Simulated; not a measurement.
**Tl: trial inputs**

The task: vary one input for Tl at random, run each variation, and where one fails, undo its changes one group at a time.

Computed with an electronic-structure code (DFT PBE, scalar-relativistic, plane waves, PAW for the reference; the trials change it, as their inputs show, unless a step's input says otherwise).

3 further runs of the same task are left out: 3 set aside as unsound or not needed.

### 1 The system as given

Symmetry: R-3m, No. 166, trigonal system. Conventional cell: a = 3.562 Å, b = 3.562 Å, c = 24.721 Å, α = 90.00°, β = 90.00°, γ = 120.00°. Tl (site symmetry -3m) is surrounded by 12 Tl at 3.46 to 3.56 Å. Around Tl (site symmetry 3m) lie 12 Tl at 3.38 to 3.56 Å.

As a file:

```
CELL_PARAMETERS angstrom
1.78105 1.02829 8.24042
-1.78105 1.02829 8.24042
0.00000 -2.05658 8.24042
ATOMIC_POSITIONS crystal
Tl 0.00000 0.00000 0.00000
Tl 0.22094 0.22094 0.22094
Tl 0.77906 0.77906 0.77906
```

The structure comes from the Materials Project (structure only); it is used as listed.

### 2 The reference input

Contents of input.yaml:

```yaml
crystal:
  lattice:
    - [1.7810518452, 1.0282907623, 8.2404167867]
    - [-1.7810518452, 1.0282907623, 8.2404167867]
    - [0.0, -2.0565815246, 8.2404167867]
  atoms:
    - { symbol: Tl, position: [0.0, 0.0, 0.0] }
    - { symbol: Tl, position: [0.22094066, 0.22094066, 0.22094066] }
    - { symbol: Tl, position: [0.77905934, 0.77905934, 0.77905934] }
basis:
  ecutwfc: 420
kpoints:
  mp_grid: { grid: [6, 6, 6] }
hamiltonian:
  xc: pbe
scf:
  occupations: { method: gaussian, width: 0.1 }
output:
  forces: true
  stress: true
  eigenvalues: true
```

Its results, from an earlier run: -11444.1529 eV/atom at zero smearing, pressure 1.02 GPa, largest force 0.032 eV/Å, no gap on the mesh, in 6 SCF cycles and 7.1 s.

The inputs are trials, many of them unsound on purpose. Their numbers show the effect of the settings and aren't properties of the material. Energies are extrapolated to zero smearing. Many trials also carry a cap on SCF cycles, which stays when other changes are undone.

### 3 Trial 1

Contents of input.yaml:

```yaml
crystal:
  lattice:
    - [2.0562611662, 0.7945698412, 7.5475001221]
    - [-1.7638042093, 0.5748709894, 7.5117050026]
    - [-0.0440363084, -2.4439640611, 7.6636882938]
  atoms:
    - { symbol: Tl, position: [0.0, 0.0, 0.0] }
    - { symbol: Tl, position: [0.22094066, 0.22094066, 0.22094066] }
    - { symbol: Tl, position: [0.77905934, 0.77905934, 0.77905934] }
basis:
  ecutwfc: "18 Ry"
kpoints:
  mp_grid: { grid: [3, 3, 3], shift: [0, 0, 0.5] }
hamiltonian:
  xc: pbe
scf:
  occupations: { method: cold }
  max_iter: 300
output:
  forces: true
  stress: true
  eigenvalues: true
```

Started as:

```
dft run input.yaml --threads 1 --pin off --max-ram 1331MiB --backend cpu --events-out ev --progress --plain --runs-dir out
```

What it wrote:

```text
Warning: basis.ecutwfc = 244.902476213892 eV is below the records' recommended 420 eV, and the density's cutoff is lower with it unless basis.ecutrho_ratio is high enough to keep the records' density cutoff: compare with a run at a higher cutoff
Warning: RAYON_NUM_THREADS=1 ignored (pool sized by the plan → 1); use --threads N
basis.fft_grid_basis auto: the FFT boxes are laid along the combinations [[1, -1, 0], [0, 1, -1], [0, 1, 0]] of the cell's own vectors, 3.827, 3.478 and 7.737 Å long. The dense box has 20×18×40 points. Along the cell's own vectors, as sized, it would have 45×40×45, 5.62 times as many. basis.fft_grid_basis: typed keeps the cell's own vectors: state it where this run's energies or levels are differenced outside the engine with another run's, or held beside a run that keeps those vectors.
Engine: dft, x86_64-unknown-linux-gnu
Pseudopotentials: kind: paw
Pseudopotential: Tl, paw, valence charge 13, recommended cutoff 420 eV (normal), Tl.paw
Functional definition: PBE
  parameter kappa = 0.804
  parameter beta = 0.06672455060314922
  exchange = pbe_x(kappa = kappa, mu = beta*pi^2/3)
  correlation = pbe_c(beta = beta)
Crystal: 3 atoms, lattice volume = 90.012 Å³
Basis set: ecut = 244.902476213892 eV, 769 PW (Γ), FFT grids on a1−a2, a2−a3, a2, exchange–correlation on 40×36×80 points (8 copies of the dense FFT grid, shifted against one another)
Bands: 24, of which v1, the nominal top of the filled ones, is band 20 counted from 1 (19 counted from 0)
Symmetry: 2 space group operations
Space group: P-1 (ITA 2), of the structure as read, at distance tolerance 4.5e-5 Å
k-points: 14 of 27
Non-local potential: Tl, projectors of the file, l = 0: 2, l = 1: 2, l = 2: 2, l = 3: 1
PAW form: soft (Blöchl's): semilocal exchange-correlation on the pseudo side does not see the compensation charge
PAW one-centre angular grid: Tl, 590 points (default); XC on 64 Gauss nodes
Initial density: superposition of atomic densities (neutral atoms: chi_scale 0, normalization atom), corrected by the library's trained network
Initial wavefunctions: pseudopotential atomic-orbital guess
Functional: x = pbe(κ = 0.804, μ = 0.2195149727645171), c = pbe(β = 0.06672455060314922)
SCF iter   1: F=—  HF=-34330.089154 eV  |F-HF|=—  |Δ(HF+E_count)|=         —  Δρ=2.09e-2  dr2=2.03e-1  ethr=1.77e-3  ⟨swp⟩=5.7  Hψ=1533  notcnv=0
preconditioner: auto → Resta (q_TF=auto, 2.373 Å⁻¹)  ε∞=4.7  [insulator: Δε(μ)=0.247 eV  Ē_g=12.767 eV  σ=0.100 eV  W_gap=0.74  n_scr=22 (ndim 8)  ℏωp=24.4 eV  f_vac=0.000  D(μ)=1.58/eV (n_scr^D=4)  ε∞_Penn≈4.7]
SCF iter   2: F=—  HF=-34329.992939 eV  |F-HF|=—  |Δ(HF+E_count)|=   9.62e-2  S|Δr|=    0.00e0  Δρ=8.51e-3  dr2=2.48e-2  ethr=5.21e-4  ⟨swp⟩=2.0  Hψ=769  notcnv=0  defer=6
SCF iter   3: F=—  HF=-34329.985738 eV  |F-HF|=—  |Δ(HF+E_count)|=   7.20e-3  S|Δr|=    0.00e0  Δρ=1.67e-3  dr2=1.62e-3  ethr=6.37e-5  ⟨swp⟩=2.0  Hψ=582  notcnv=0  defer=6
SCF iter   4: F=—  HF=-34329.985998 eV  |F-HF|=—  |Δ(HF+E_count)|=   2.61e-4  S|Δr|=    0.00e0  Δρ=1.15e-4  dr2=2.61e-5  ethr=4.15e-6  ⟨swp⟩=2.0  Hψ=394  notcnv=0  defer=6
SCF iter   5: F=—  HF=-34329.985953 eV  |F-HF|=—  |Δ(HF+E_count)|=   4.52e-5  S|Δr|=    0.00e0  Δρ=4.74e-5  dr2=3.26e-6  ethr=6.69e-8  ⟨swp⟩=2.6  Hψ=598  notcnv=0  defer=6
SCF iter   6: F=—  HF=-34329.985954 eV  |F-HF|=—  |Δ(HF+E_count)|=   6.86e-7  S|Δr|=    0.00e0  Δρ=1.56e-5  dr2=3.10e-7  ethr=8.35e-9  ⟨swp⟩=3.0  Hψ=608  notcnv=0  defer=6
SCF iter   7: F=-34329.985954 eV  HF=-34329.985954 eV  |F-HF|=2.24e-9  |Δ(HF+E_count)|=   6.64e-8  S|Δr|=    0.00e0  Δρ=2.95e-6  dr2=7.44e-9  ethr=2.56e-10  ⟨swp⟩=5.7  Hψ=1355  notcnv=0
SCF 1 converged in 7 iterations: F = -34329.985954 eV  dr2 = 7.44e-9
SCF converged after 7 iterations
Stability not checked: this state was not tested for a lower state beside it, because cold or Methfessel-Paxton smearing, or corrected tetrahedra, fill the levels in a way that the test cannot read (fill_not_monotonic; see scf.lower_state_search)
Free energy (F): -34329.985954 eV
Harris-Foulkes:  -34329.985954 eV  (|F-HF|=2.24e-9)
Internal energy: -34329.987214 eV  (E = F + TS)
E sigma→0 (E₀):  -34329.986374 eV
Entropy (-TS):   0.001260 eV (0.420 meV/atom)
Fermi energy:    9.548209 eV
--- Per-component energies (eV) ---
  E_band       = -8.947049
  E_kinetic    = 1003.269821
  E_local      = -2734.207003  (includes V_loc(G=0)·N_el)
  E_nonlocal   = 944.912220
  E_hartree    = 1009.255037
  E_xc         = -693.480048
  E_vxc        = -428.681921  (∫ρ·V_xc dr)
  E_paw        = -30486.317331  (= ΣΔE_a)
  E_vpaw       = -812.748847  (= ΣTr[D̂ρ^β])
  E_aug_tail   = 0.001618  (compensation charges beyond the density's cutoff)
  E_ewald      = -3373.421528
  E_smearing   = 0.001260  (= −TS)
  E_closure    = 0.000000  (closes the sum)
  Σ components = -34329.985954   (vs F -34329.985954, Δ=0.00e0)
--- Forces (eV/Å), atoms counted from 1 ---
  atom   1  Tl     0.00000000     0.00000000     0.00000000
  atom   2  Tl     0.12821517     0.12468669     0.16898399
  atom   3  Tl    -0.12821517    -0.12468669    -0.16898399
  max |Σ_I F_I| component: 0.00e0 eV/Å
--- Stress (GPa, compression-positive) ---
        2.647373       0.249738      -1.276651
        0.249738      -3.512037       1.373553
       -1.276651       1.373553       7.886382
  P = ⅓ Tr σ = 2.3406 GPa (23.406 kbar)
--- Band table (eV; the first three rows and the last of 14) ---
  k-point 0: bands = ["-2.2866", "-2.2091", "-2.1855", "-2.1459", "-2.0920", "-2.0557", "-2.0034", "-1.9730", "-1.8863", "-1.8216", "-1.7797", "-1.7362", "-1.7025", "-1.6442", "-1.5419", "0.4424", "3.3767", "3.5781", "11.8335", "12.3007", "13.7227", "14.3708", "14.5011", "15.4062"]
  k-point 1: bands = ["-2.3552", "-2.3237", "-2.3004", "-2.2150", "-2.1769", "-2.0602", "-1.8678", "-1.7958", "-1.7754", "-1.7183", "-1.7151", "-1.6536", "-1.6420", "-1.6151", "-1.5051", "3.7182", "4.5289", "6.0341", "7.7707", "8.9348", "9.0863", "12.7320", "12.8950", "14.5713"]
  k-point 2: bands = ["-2.2884", "-2.2802", "-2.2355", "-2.1508", "-2.0799", "-2.0053", "-1.9756", "-1.9355", "-1.8547", "-1.8223", "-1.7767", "-1.7391", "-1.6902", "-1.6489", "-1.5628", "1.3320", "3.1957", "5.2763", "9.4736", "10.2944", "11.7894", "12.8997", "13.4835", "15.2279"]
  k-point 13: bands = ["-2.2891", "-2.2843", "-2.2620", "-2.1904", "-2.0924", "-2.0389", "-1.9590", "-1.8665", "-1.8470", "-1.8236", "-1.7854", "-1.7072", "-1.6754", "-1.6490", "-1.5206", "3.0628", "3.5084", "5.2851", "8.8871", "9.0961", "10.5860", "10.9531", "12.1867", "12.6759"]
```

Wall time 2.5 s (1 thread of an x86-64 CPU, shared host); peak memory 0.29 GiB.

The run converges in 7 SCF iterations on 14 irreducible k-points: energy 824 meV per atom above the reference, pressure 2.34 GPa, largest force 0.246 eV/Å, no gap on the mesh. It warns that the cutoff lies under the recommended one.

### 4 Trial 2

Changes to input.yaml since step 2:

```diff
@@ -12,3 +12,3 @@
 kpoints:
-  mp_grid: { grid: [6, 6, 6] }
+  mp_grid: { grid: [3, 3, 3] }
 hamiltonian:
@@ -16,3 +16,10 @@
 scf:
-  occupations: { method: gaussian, width: 0.1 }
+  occupations: { method: fermi_dirac }
+  mixing:
+    algorithm: msr1
+    beta: 0.53
+    preconditioner: ldos
+    globalisation: backtrack
+  initial_density: { chi_scale: 0, normalization: atom }
+  max_iter: 20
 output:
@@ -21 +28,3 @@
   eigenvalues: true
+magnetization:
+  spin_polarized: true
```

Started as:

```
dft run input.yaml --threads 1 --pin off --max-ram 1331MiB --backend cpu --events-out ev --progress --plain --runs-dir out
```

What it wrote:

```text
Error: inconsistent input (scf.mixing.globalisation, scf.mixing.algorithm): a globalisation arm cannot compose with algorithm: msr1 — msr1 already controls and certifies its own steps through its trust region, and a second step-length controller rescaling those steps invalidates its predictive record; use one or the other (dropping the algorithm lets auto select broyden under the globalisation)
```

It took 0.05 s on 1 thread, shared host; peak memory 0.04 GiB.

The program refuses the input.

### 5 Trial 2, with the mixing set back

Changes to input.yaml since step 4:

```diff
@@ -17,8 +17,2 @@
   occupations: { method: fermi_dirac }
-  mixing:
-    algorithm: msr1
-    beta: 0.53
-    preconditioner: ldos
-    globalisation: backtrack
-  initial_density: { chi_scale: 0, normalization: atom }
   max_iter: 20
```

Started as:

```
dft run input.yaml --threads 1 --pin off --max-ram 1331MiB --backend cpu --events-out ev --progress --plain --runs-dir out
```

What it wrote:

```text
Warning: RAYON_NUM_THREADS=1 ignored (pool sized by the plan → 1); use --threads N
basis.fft_grid_basis auto: the FFT boxes are laid along the combinations [[1, 0, -1], [0, 1, -1], [0, 0, 1]] of the cell's own vectors, 3.562, 3.562 and 8.493 Å long. The dense box has 24×24×60 points. Along the cell's own vectors, as sized, it would have 60×60×60, 6.25 times as many. Of the 12 symmetry operations that the crystal satisfies within crystal.symmetry.tolerance (time reversal apart; of a slab, those that keep its plane) the dense box along the cell's own vectors carries 12, and the one as laid loses 8 of those. basis.fft_grid_basis: typed keeps the cell's own vectors: state it where this run's energies or levels are differenced outside the engine with another run's, or held beside a run that keeps those vectors.
Engine: dft, x86_64-unknown-linux-gnu
Pseudopotentials: kind: paw
Pseudopotential: Tl, paw, valence charge 13, recommended cutoff 420 eV (normal), Tl.paw
Functional definition: PBE
  parameter kappa = 0.804
  parameter beta = 0.06672455060314922
  exchange = pbe_x(kappa = kappa, mu = beta*pi^2/3)
  correlation = pbe_c(beta = beta)
Crystal: 3 atoms, lattice volume = 90.551 Å³
Basis set: ecut = 420 eV, 1773 PW (Γ), FFT grids on a1−a3, a2−a3, a3, exchange–correlation on 48×48×120 points (8 copies of the dense FFT grid, shifted against one another)
Bands: 24, of which v1, the nominal top of the filled ones, is band 20 counted from 1 (19 counted from 0)
Symmetry: 12 space group operations
Space group: R-3m (ITA 166), of the structure as read, at distance tolerance 4.5e-5 Å
k-points: 6 of 27
Non-local potential: Tl, projectors of the file, l = 0: 2, l = 1: 2, l = 2: 2, l = 3: 1
PAW form: soft (Blöchl's): semilocal exchange-correlation on the pseudo side does not see the compensation charge
PAW one-centre angular grid: Tl, 590 points (default); XC on 64 Gauss nodes
Initial density: superposition of atomic densities (chi_scale 0.1, normalization cell)
Initial wavefunctions: pseudopotential atomic-orbital guess
Functional: x = pbe(κ = 0.804, μ = 0.2195149727645171), c = pbe(β = 0.06672455060314922)
iter 1 solved again at ethr=5.68e-4 eV; its pass at ethr=3.10e-3 eV (dr2=2.22e-1 eV) is discarded
SCF iter   1: F=—  HF=-34330.040665 eV  |F-HF|=—  |Δ(HF+E_count)|=         —  Δρ=1.67e-2 (↑1.66e-2 ↓1.67e-2)  dr2=1.51e-1  dr2_m=2.07e-1  M=2.821 μB ∫|m|=2.821 μB  ethr=5.68e-4  ⟨swp⟩=1.0  Hψ=803  notcnv=0
Mixer restart at iter 1: flushing history
SCF iter   2: F=—  HF=-34331.484022 eV  |F-HF|=—  |Δ(HF+E_count)|=         —  Δρ=1.20e-2 (↑1.20e-2 ↓9.69e-3)  dr2=1.84e-1  dr2_m=7.10e-2  M=1.239 μB ∫|m|=1.251 μB  β_m=0.30  ethr=3.87e-4  ⟨swp⟩=4.0  Hψ=823  notcnv=0
preconditioner: auto → Kerker (q_TF=auto, 2.371 Å⁻¹)  [metal: Δε(μ)=0.120 eV  Ē_g=12.595 eV  σ=0.100 eV  W_gap=0.28  n_scr=24 (ndim 8)  ℏωp=24.4 eV  f_vac=0.000  D(μ)=2.16/eV (n_scr^D=10)]
spin=Collinear: Kerker preconditioning applied to the charge; magnetization (m = ρ↑ − ρ↓) channel mixes plain (no charge-response kernel on spin).
SCF iter   3: F=—  HF=-34331.537300 eV  |F-HF|=—  |Δ(HF+E_count)|=   5.33e-2  Δρ=8.90e-3 (↑8.90e-3 ↓7.71e-3)  dr2=1.02e-1  dr2_m=4.24e-2  M=1.101 μB ∫|m|=1.109 μB  β_m=0.65  ethr=3.87e-4  ⟨swp⟩=1.5  Hψ=444  notcnv=0  defer=1
SCF iter   4: F=—  HF=-34331.680070 eV  |F-HF|=—  |Δ(HF+E_count)|=   1.43e-1  Δρ=2.48e-3 (↑2.33e-3 ↓2.48e-3)  dr2=6.44e-3  dr2_m=3.62e-3  M=0.524 μB ∫|m|=0.525 μB  β_m=0.82  ethr=2.62e-4  ⟨swp⟩=2.5  Hψ=574  notcnv=0  defer=1
SCF iter   5: F=—  HF=-34331.710577 eV  |F-HF|=—  |Δ(HF+E_count)|=   3.05e-2  Δρ=7.16e-4 (↑7.16e-4 ↓6.44e-4)  dr2=3.82e-4  dr2_m=3.20e-4  M=0.164 μB ∫|m|=0.164 μB  β_m=0.91  ethr=1.65e-5  ⟨swp⟩=2.1  Hψ=561  notcnv=0  defer=1
Mixer restart at iter 5: flushing history
SCF iter   6: F=—  HF=-34331.713844 eV  |F-HF|=—  |Δ(HF+E_count)|=         —  Δρ=9.87e-5 (↑9.87e-5 ↓9.87e-5)  dr2=5.31e-5  dr2_m=0.00e0  M=0.000 μB ∫|m|=0.000 μB  β_m=0.91  ethr=9.80e-7  ⟨swp⟩=5.3  Hψ=517  notcnv=0
SCF iter   7: F=—  HF=-34331.713856 eV  |F-HF|=—  |Δ(HF+E_count)|=   1.22e-5  Δρ=4.67e-5 (↑4.67e-5 ↓4.67e-5)  dr2=1.43e-5  dr2_m=0.00e0  M=0.000 μB ∫|m|=0.000 μB  β_m=0.96  ethr=1.36e-7  ⟨swp⟩=1.0  Hψ=192  notcnv=0
SCF iter   8: F=—  HF=-34331.713858 eV  |F-HF|=—  |Δ(HF+E_count)|=   2.46e-6  Δρ=6.90e-6 (↑6.90e-6 ↓6.90e-6)  dr2=3.38e-7  dr2_m=0.00e0  M=0.000 μB ∫|m|=0.000 μB  β_m=0.98  ethr=3.67e-8  ⟨swp⟩=2.7  Hψ=168  notcnv=0
SCF iter   9: F=-34331.713858 eV  HF=-34331.713858 eV  |F-HF|=3.52e-9  |Δ(HF+E_count)|=   6.24e-8  Δρ=2.18e-6 (↑2.18e-6 ↓2.18e-6)  dr2=3.08e-8  dr2_m=0.00e0  M=0.000 μB ∫|m|=0.000 μB  ethr=2.56e-10  ⟨swp⟩=5.5  Hψ=532  notcnv=0
SCF 1 converged in 9 iterations: F = -34331.713858 eV  dr2 = 3.08e-8
SCF converged after 9 iterations
Magnetization: 0.0000 μB (19.5000 up, 19.5000 down)
Absolute magnetization: 0.0000 μB (∫|ρ↑−ρ↓|)
Spin contamination: 0.0000 ħ² per cell (⟨S²⟩ above its minimum at these occupations)
Per-site moments (μB) at R_I (Å): [(0.0, 1.4259332009462442), (0.0, 1.3946153618491464), (0.0, 1.3946153618491464)]
Free energy (F): -34331.713858 eV
Harris-Foulkes:  -34331.713858 eV  (|F-HF|=3.52e-9)
Internal energy: -34331.604943 eV  (E = F + TS)
E sigma→0 (E₀):  -34331.659400 eV
Entropy (-TS):   -0.108916 eV (-36.305 meV/atom)
Fermi energy:    9.580018 eV
--- Per-component energies (eV) ---
  E_band       = -2.399074
  E_kinetic    = 1001.326756
  E_local      = -2721.834817  (includes V_loc(G=0)·N_el)
  E_nonlocal   = 951.574825
  E_hartree    = 1005.601379
  E_xc         = -691.658777
  E_vxc        = -425.737078  (∫ρ·V_xc dr)
  E_paw        = -30492.939553  (= ΣΔE_a)
  E_vpaw       = -818.935786  (= ΣTr[D̂ρ^β])
  E_aug_tail   = 0.000100  (compensation charges beyond the density's cutoff)
  E_ewald      = -3383.674856
  E_smearing   = -0.108916  (= −TS)
  E_closure    = -0.000000  (closes the sum)
  Σ components = -34331.713858   (vs F -34331.713858, Δ=0.00e0)
--- Forces (eV/Å), atoms counted from 1 ---
  atom   1  Tl    -0.00000000    -0.00000000     0.00000000
  atom   2  Tl    -0.00000000    -0.00000000    -0.00355804
  atom   3  Tl     0.00000000     0.00000000     0.00355804
  max |Σ_I F_I| component: 9.25e-18 eV/Å
--- Stress (GPa, compression-positive) ---
        5.386668       0.000000      -0.000000
       -0.000000       5.386668      -0.000000
       -0.000000      -0.000000      -4.465714
  P = ⅓ Tr σ = 2.1025 GPa (21.025 kbar)
--- Band table (eV; the first three rows and the last of 12) ---
  k-point 0 ↑: bands = ["-1.9799", "-1.9703", "-1.9239", "-1.9239", "-1.8409", "-1.8409", "-1.8309", "-1.8309", "-1.8122", "-1.7353", "-1.7353", "-1.4920", "-1.4920", "-1.4766", "-1.4766", "-0.0287", "2.4356", "2.6077", "10.6820", "10.7662", "17.3111", "17.3111", "17.3771", "17.3771"]
  k-point 1 ↑: bands = ["-2.0895", "-2.0470", "-1.9833", "-1.9233", "-1.8989", "-1.8811", "-1.7673", "-1.6354", "-1.6186", "-1.5937", "-1.5740", "-1.5485", "-1.4794", "-1.4653", "-1.4477", "1.9821", "3.8620", "4.7510", "8.9321", "9.9617", "11.6329", "12.4482", "13.8633", "14.3623"]
  k-point 2 ↑: bands = ["-2.1148", "-2.0192", "-1.9644", "-1.9467", "-1.8470", "-1.8376", "-1.8109", "-1.7418", "-1.6204", "-1.5888", "-1.5565", "-1.5280", "-1.5186", "-1.4672", "-1.3903", "2.0692", "3.4178", "5.2832", "9.0185", "9.5068", "11.1996", "12.8624", "13.7951", "14.7487"]
  k-point 5 ↓: bands = ["-2.1041", "-2.0362", "-2.0046", "-1.9238", "-1.8761", "-1.8551", "-1.7199", "-1.7079", "-1.6953", "-1.6024", "-1.5507", "-1.5076", "-1.4964", "-1.4768", "-1.3901", "2.4363", "2.7188", "5.8077", "9.3598", "9.5359", "10.7350", "11.4786", "13.8984", "15.5183"]
```

It took 4.7 s on 1 thread of an x86-64 CPU, shared host; peak memory 0.32 GiB.

The run converges in 9 SCF iterations on 6 irreducible k-points: energy 266 meV per atom above the reference, pressure 2.10 GPa, largest force 0.004 eV/Å, no gap on the mesh, cell moment 0.00 μB. It warns that no starting moments were given; that the state wasn't tested for a lower one.

### 6 Trial 3

Changes to input.yaml since step 2:

```diff
@@ -9,4 +9,5 @@
     - { symbol: Tl, position: [0.77905934, 0.77905934, 0.77905934] }
+  symmetry: { detect: maybe }
 basis:
-  ecutwfc: 420
+  ecutwfc: 120.0
 kpoints:
@@ -16,3 +17,6 @@
 scf:
-  occupations: { method: gaussian, width: 0.1 }
+  occupations: { method: methfessel_paxton }
+  mixing: { algorithm: msr1, ndim: 2 }
+  initial_density: { chi_scale: 0, normalization: atom }
+  max_iter: 53
 output:
```

Started as:

```
dft run input.yaml --threads 1 --pin off --max-ram 1331MiB --backend cpu --events-out ev --progress --plain --runs-dir out
```

What it wrote:

```text
Error: YAML parse error: error: line 10 column 23: crystal.symmetry.detect: `maybe` is not `auto`, `true`, or `false`
  --> <input>:10:23
   |
 8 |     - { symbol: Tl, position: [0.22094066, 0.22094066, 0.22094066] }
 9 |     - { symbol: Tl, position: [0.77905934, 0.77905934, 0.77905934] }
10 |   symmetry: { detect: maybe }
   |                       ^ crystal.symmetry.detect: `maybe` is not `auto`, `true`, or `false`
11 | basis:
12 |   ecutwfc: 120.0
   |
```

Run time: 0.05 s. Hardware: 1 thread, shared host; peak memory 0.04 GiB.

The program refuses the input.

[end of part 1 of 2]
